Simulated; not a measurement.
**ThTe: stress in a strained cell**

Aim: deform ThTe (z strained by -3 % at fixed volume) and compute stress, forces and field gradients with LAPW, PAW and all-electron datasets made for the crystal.

Computed with an electronic-structure code (DFT PBE, scalar-relativistic, unless a step's input says otherwise).

### Step 1. The structure to begin with

It takes space group Pm-3m (No. 221, cubic). The conventional cell has a = 3.827 Å, b = 3.827 Å, c = 3.827 Å, α = 90.00°, β = 90.00°, γ = 90.00°. Th (site symmetry m-3m) has 8 Te at 3.31 Å as nearest neighbours. Te (site symmetry m-3m) has 8 Th at 3.31 Å as nearest neighbours.

As a file:

```cif
data_structure
_symmetry_space_group_name_H-M 'Pm-3m'
_symmetry_Int_Tables_number 221
_cell_length_a 3.8270
_cell_length_b 3.8270
_cell_length_c 3.8270
_cell_angle_alpha 90.000
_cell_angle_beta 90.000
_cell_angle_gamma 90.000
_cell_volume 56.05
loop_
_atom_site_label
_atom_site_type_symbol
_atom_site_symmetry_multiplicity
_atom_site_Wyckoff_symbol
_atom_site_fract_x
_atom_site_fract_y
_atom_site_fract_z
_atom_site_occupancy
Th1 Th 1 a 0.00000 0.00000 0.00000 1
Te1 Te 1 b 0.50000 0.50000 0.50000 1
```

The file gives the conventional cell by its symmetry; the runs use the cell typed in the input.

Atoms are numbered in the order of the input: Th1, Te2.

### Step 2. The deformed structure

Space group Pm-3m before, P4/mmm after.

### Step 3. LAPW, all electrons

Input file input.yaml:

```yaml
crystal:
  lattice:
    - [3.8857297738, 0.0, 0.0]
    - [0.0, 3.8857297738, 0.0]
    - [0.0, 0.0, 3.71219]
  atoms:
    - { symbol: Th, position: [0.0, 0.0, 0.0] }
    - { symbol: Te, position: [0.5, 0.5, 0.5] }
kpoints:
  mp_grid: { grid: [10, 10, 10] }
scf:
  occupations: { method: fermi_dirac, width: 0.05 }
hamiltonian:
  xc: pbe
  pseudopotentials: { kind: all_electron, lapw: { basis_error: 0.00025 } }
output:
  forces: true
  stress: true
  eigenvalues: true
```

The log of the run, shortened:

```text
LAPW: plane waves up to 6.899 Å⁻¹, error target 2.5e-4 eV per atom; small_component_spin mean_spin; Te in spheres of 1.666 Å, 24 of its electrons in bands, Dirac shells []; Th in spheres of 1.650 Å, 30 of its electrons in bands, Dirac shells []
[...]
Pseudopotentials: kind: all_electron
Pseudopotential: Th, LAPW, valence charge 30, Koelling and Harmon's equation, gaussian nucleus
Pseudopotential: Te, LAPW, valence charge 24, Koelling and Harmon's equation, gaussian nucleus
Functional definition: PBE
[...]
Crystal: 2 atoms, lattice volume = 56.050 Å³
Basis set: ecut = 181.31504508363562 eV, 317 PW (Γ), exchange–correlation at level 2
Bands: 33, of which v1, the nominal top of the filled ones, is band 27 counted from 1 (26 counted from 0)
Symmetry: 16 space group operations
Space group: P4/mmm (ITA 123), of the structure as read, at distance tolerance 3.8e-5 Å
k-points: 126 of 1000
[...]
SCF iter   1: F=—  HF=-904189.382456 eV  |F-HF|=—  |Δ(HF+E_count)|=         —  Δρ=1.06e-2  dr2=9.92e-2  ethr=1.83e-4  ⟨swp⟩=2.9  Hψ=28017  notcnv=0
[...]
the basis was enlarged: its passes take 1.3 MiB over the memory plan, 1 of 1 planned eigensolver slots
[...]
SCF iter  10: F=-904189.319237 eV  HF=-904189.319238 eV  |F-HF|=3.57e-8  |Δ(HF+E_count)|=   7.66e-8  Δρ=5.03e-6  dr2=3.04e-8  ethr=2.38e-10  ⟨swp⟩=3.0  Hψ=13509  notcnv=0
[...]
the search or the solves at the SCF's close seem to have found levels that the self-consistency loop had missed (the run counts 1). By its estimate they hold under 1e-12 electrons; where the run keeps them, the occupations were computed again with them
SCF converged after 10 iterations
Free energy (F): -904189.319237 eV
[...]
E sigma→0 (E₀):  -904189.316213 eV
Entropy (-TS):   -0.006048 eV (-3.024 meV/atom)
Fermi energy:    20.039762 eV
[...]
--- Forces (eV/Å), atoms counted from 1 ---
  atom   1  Th     0.00000000     0.00000000     0.00000000
  atom   2  Te    -0.00000000     0.00000000     0.00000000
[...]
--- Stress (GPa, compression-positive) ---
       -0.109069       0.000000       0.000000
        0.000000      -0.109069       0.000000
        0.000000       0.000000       5.752114
  P = ⅓ Tr σ = 1.8447 GPa (18.447 kbar)
--- Band table (eV; the first three rows and the last of 126) ---
[...]
```

Run time: 21 s. Hardware: 1 thread, shared host.

In short: pressure 1.84 GPa; no gap.

### Step 4. Frozen-core PAW

Changes to input.yaml since step 3:

```diff
@@ -14,3 +14,3 @@
   xc: pbe
-  pseudopotentials: { kind: all_electron, lapw: { basis_error: 0.00025 } }
+  pseudopotentials: { kind: paw }
 output:
@@ -19 +19,2 @@
   eigenvalues: true
+  efg: { contact_densities: true }
```

The log of the run, shortened:

```text
Te, Th: output.efg is read without spin–orbit coupling, which moves field gradients at and beside such atoms by some per cent and up to a factor of two; PAW files take it under magnetization.noncollinear and magnetization.spin_orbit
[...]
Pseudopotentials: kind: paw
Pseudopotential: Th, paw, valence charge 12, recommended cutoff 420 eV (normal)
Pseudopotential: Te, paw, valence charge 16, recommended cutoff 420 eV (normal)
[... 1 set-up line as earlier in the session ...]
[...]
Crystal: 2 atoms, lattice volume = 56.050 Å³
Basis set: ecut = 420 eV, 1101 PW (Γ), exchange–correlation on 54×54×50 points (8 copies of the dense FFT grid, shifted against one another)
Bands: 18, of which v1, the nominal top of the filled ones, is band 14 counted from 1 (13 counted from 0)
[... 2 set-up lines as earlier in the session ...]
k-points: 126 of 1000
[...]
  atom   1  Th     0.00000000     0.00000000     0.00000000
  atom   2  Te     0.00000000     0.00000000     0.00000000
[...]
--- Stress (GPa, compression-positive) ---
       -0.161724       0.000000       0.000000
        0.000000      -0.161724       0.000000
        0.000000       0.000000       5.695268
  P = ⅓ Tr σ = 1.7906 GPa (17.906 kbar)
--- PAW observables at the nuclei: V_zz in 10²¹ V/m², potentials from the cell's mean, atoms counted from 1 ---
  atom   1  Th V_zz =    +0.713889   η = 0.0000   by run symmetry: allowed
            electrostatic potential = -20420.552977 V   contact ρ = 31074708.941782 e/Å³
  atom   2  Te V_zz =    -3.982684   η = 0.0000   by run symmetry: allowed
            electrostatic potential = -8656.150801 V   contact ρ = 1468703.478964 e/Å³
--- Band table (eV; the first three rows and the last of 126) ---
  k-point 0: bands = ["-24.4088", "-21.8461", "-21.8394", "-21.8373", "-21.8373", "-21.8336", "-2.1371", "-2.1371", "-1.9350", "2.5410", "13.5359", "13.5359", "13.5485", "13.6324", "14.0337", "16.9861", "16.9861", "17.1281"]
[...]
```

Wall time 5.2 s (1 thread, shared host).

Read from it: pressure 1.79 GPa; no gap; Vzz Th1 0.71 (η = 0.00), Te2 -3.98 (η = 0.00) (10²¹ V/m²).

### Step 5. Datasets made for this crystal

Changes to input.yaml since step 4:

```diff
@@ -14,3 +14,3 @@
   xc: pbe
-  pseudopotentials: { kind: paw }
+  pseudopotentials: { kind: all_electron, datasets: crystal }
 output:
```

The log of the run, shortened:

```text
[...]
band count auto-derived: 27 (N_el = 28.0; filled up to band 14; 18 by the electrons, moments and atoms)
Te, Th: output.efg is read without spin–orbit coupling, which moves field gradients at and beside such atoms by some per cent and up to a factor of two; PAW files take it under magnetization.noncollinear and magnetization.spin_orbit
[...]
[... 1 set-up line as earlier in the session ...]
Pseudopotential: Th, paw, valence charge 12, recommended cutoff 280 eV (normal), Koelling and Harmon's equation, gaussian nucleus
Pseudopotential: Te, paw, valence charge 16, recommended cutoff 280 eV (normal), Koelling and Harmon's equation, gaussian nucleus
[... 1 set-up line as earlier in the session ...]
[...]
Crystal: 2 atoms, lattice volume = 56.050 Å³
Basis set: ecut = 280 eV, 603 PW (Γ), exchange–correlation on 48×48×48 points (8 copies of the dense FFT grid, shifted against one another)
[...]
Fermi energy:    20.039660 eV
[...]
  The terms above E_closure are by the made datasets' own strengths, without shells solved beside the bands.
--- Forces (eV/Å), atoms counted from 1 ---
  atom   1  Th     0.00000000     0.00000000     0.00000000
  atom   2  Te     0.00000000    -0.00000000     0.00000000
[...]
--- Stress (GPa, compression-positive) ---
       -0.109910       0.000000       0.000000
        0.000000      -0.109910       0.000000
        0.000000       0.000000       5.750885
  P = ⅓ Tr σ = 1.8437 GPa (18.437 kbar)
--- PAW observables at the nuclei: V_zz in 10²¹ V/m², potentials from the cell's mean, atoms counted from 1 ---
  atom   1  Th V_zz =    +0.596805   η = 0.0000   by run symmetry: allowed
            electrostatic potential = -20420.780719 V   contact ρ = 31047171.346158 e/Å³
  atom   2  Te V_zz =    -3.896280   η = 0.0000   by run symmetry: allowed
            electrostatic potential = -8656.117298 V   contact ρ = 1468544.605433 e/Å³
--- Band table (eV; the first three rows and the last of 126) ---
[... band rows left out ...]
[...]
```

Run time: 15 s. Hardware: 1 thread, shared host.

In short: pressure 1.84 GPa; no gap; Vzz Th1 0.60 (η = 0.00), Te2 -3.90 (η = 0.00) (10²¹ V/m²).

### Step 6. Stress and forces compared

Stress (GPa, compression positive):

| method | xx | yy | zz | yz | xz | xy |
| --- | --- | --- | --- | --- | --- | --- |
| LAPW | -0.11 | -0.11 | 5.75 | 0.00 | 0.00 | 0.00 |
| PAW | -0.16 | -0.16 | 5.70 | 0.00 | 0.00 | 0.00 |
| crystal datasets | -0.11 | -0.11 | 5.75 | 0.00 | 0.00 | 0.00 |

| method | pressure (GPa) | Vzz Th1 (10²¹ V/m²) | Vzz Te2 (10²¹ V/m²) | SCF cycles, all passes | time |
| --- | --- | --- | --- | --- | --- |
| LAPW | 1.84 | – | – | 10 | 21 s |
| PAW | 1.79 | 0.71 | -3.98 | 7 | 5.2 s |
| crystal datasets | 1.84 | 0.60 | -3.90 | 10 | 15 s |

### Step 7. Results

| quantity | value |
| --- | --- |
| pressure | LAPW 1.84, PAW 1.79, crystal datasets 1.84 GPa |
| largest shear or deviatoric stress (LAPW) | 3.91 GPa |

**Reading.** The largest part of the stress beyond the pressure is 3.91 GPa in size, in the zz component; the atoms are carried along and not relaxed. No run of the undeformed cell stands beside it, so the pressure holds what the given cell had before the change. PAW: stress within 0.06 GPa of LAPW. Crystal datasets: stress within 0.01 GPa of LAPW. Spin-orbit coupling is left out, though the cell holds Th; in elements this heavy it can shift bands and gaps by tenths of an eV.
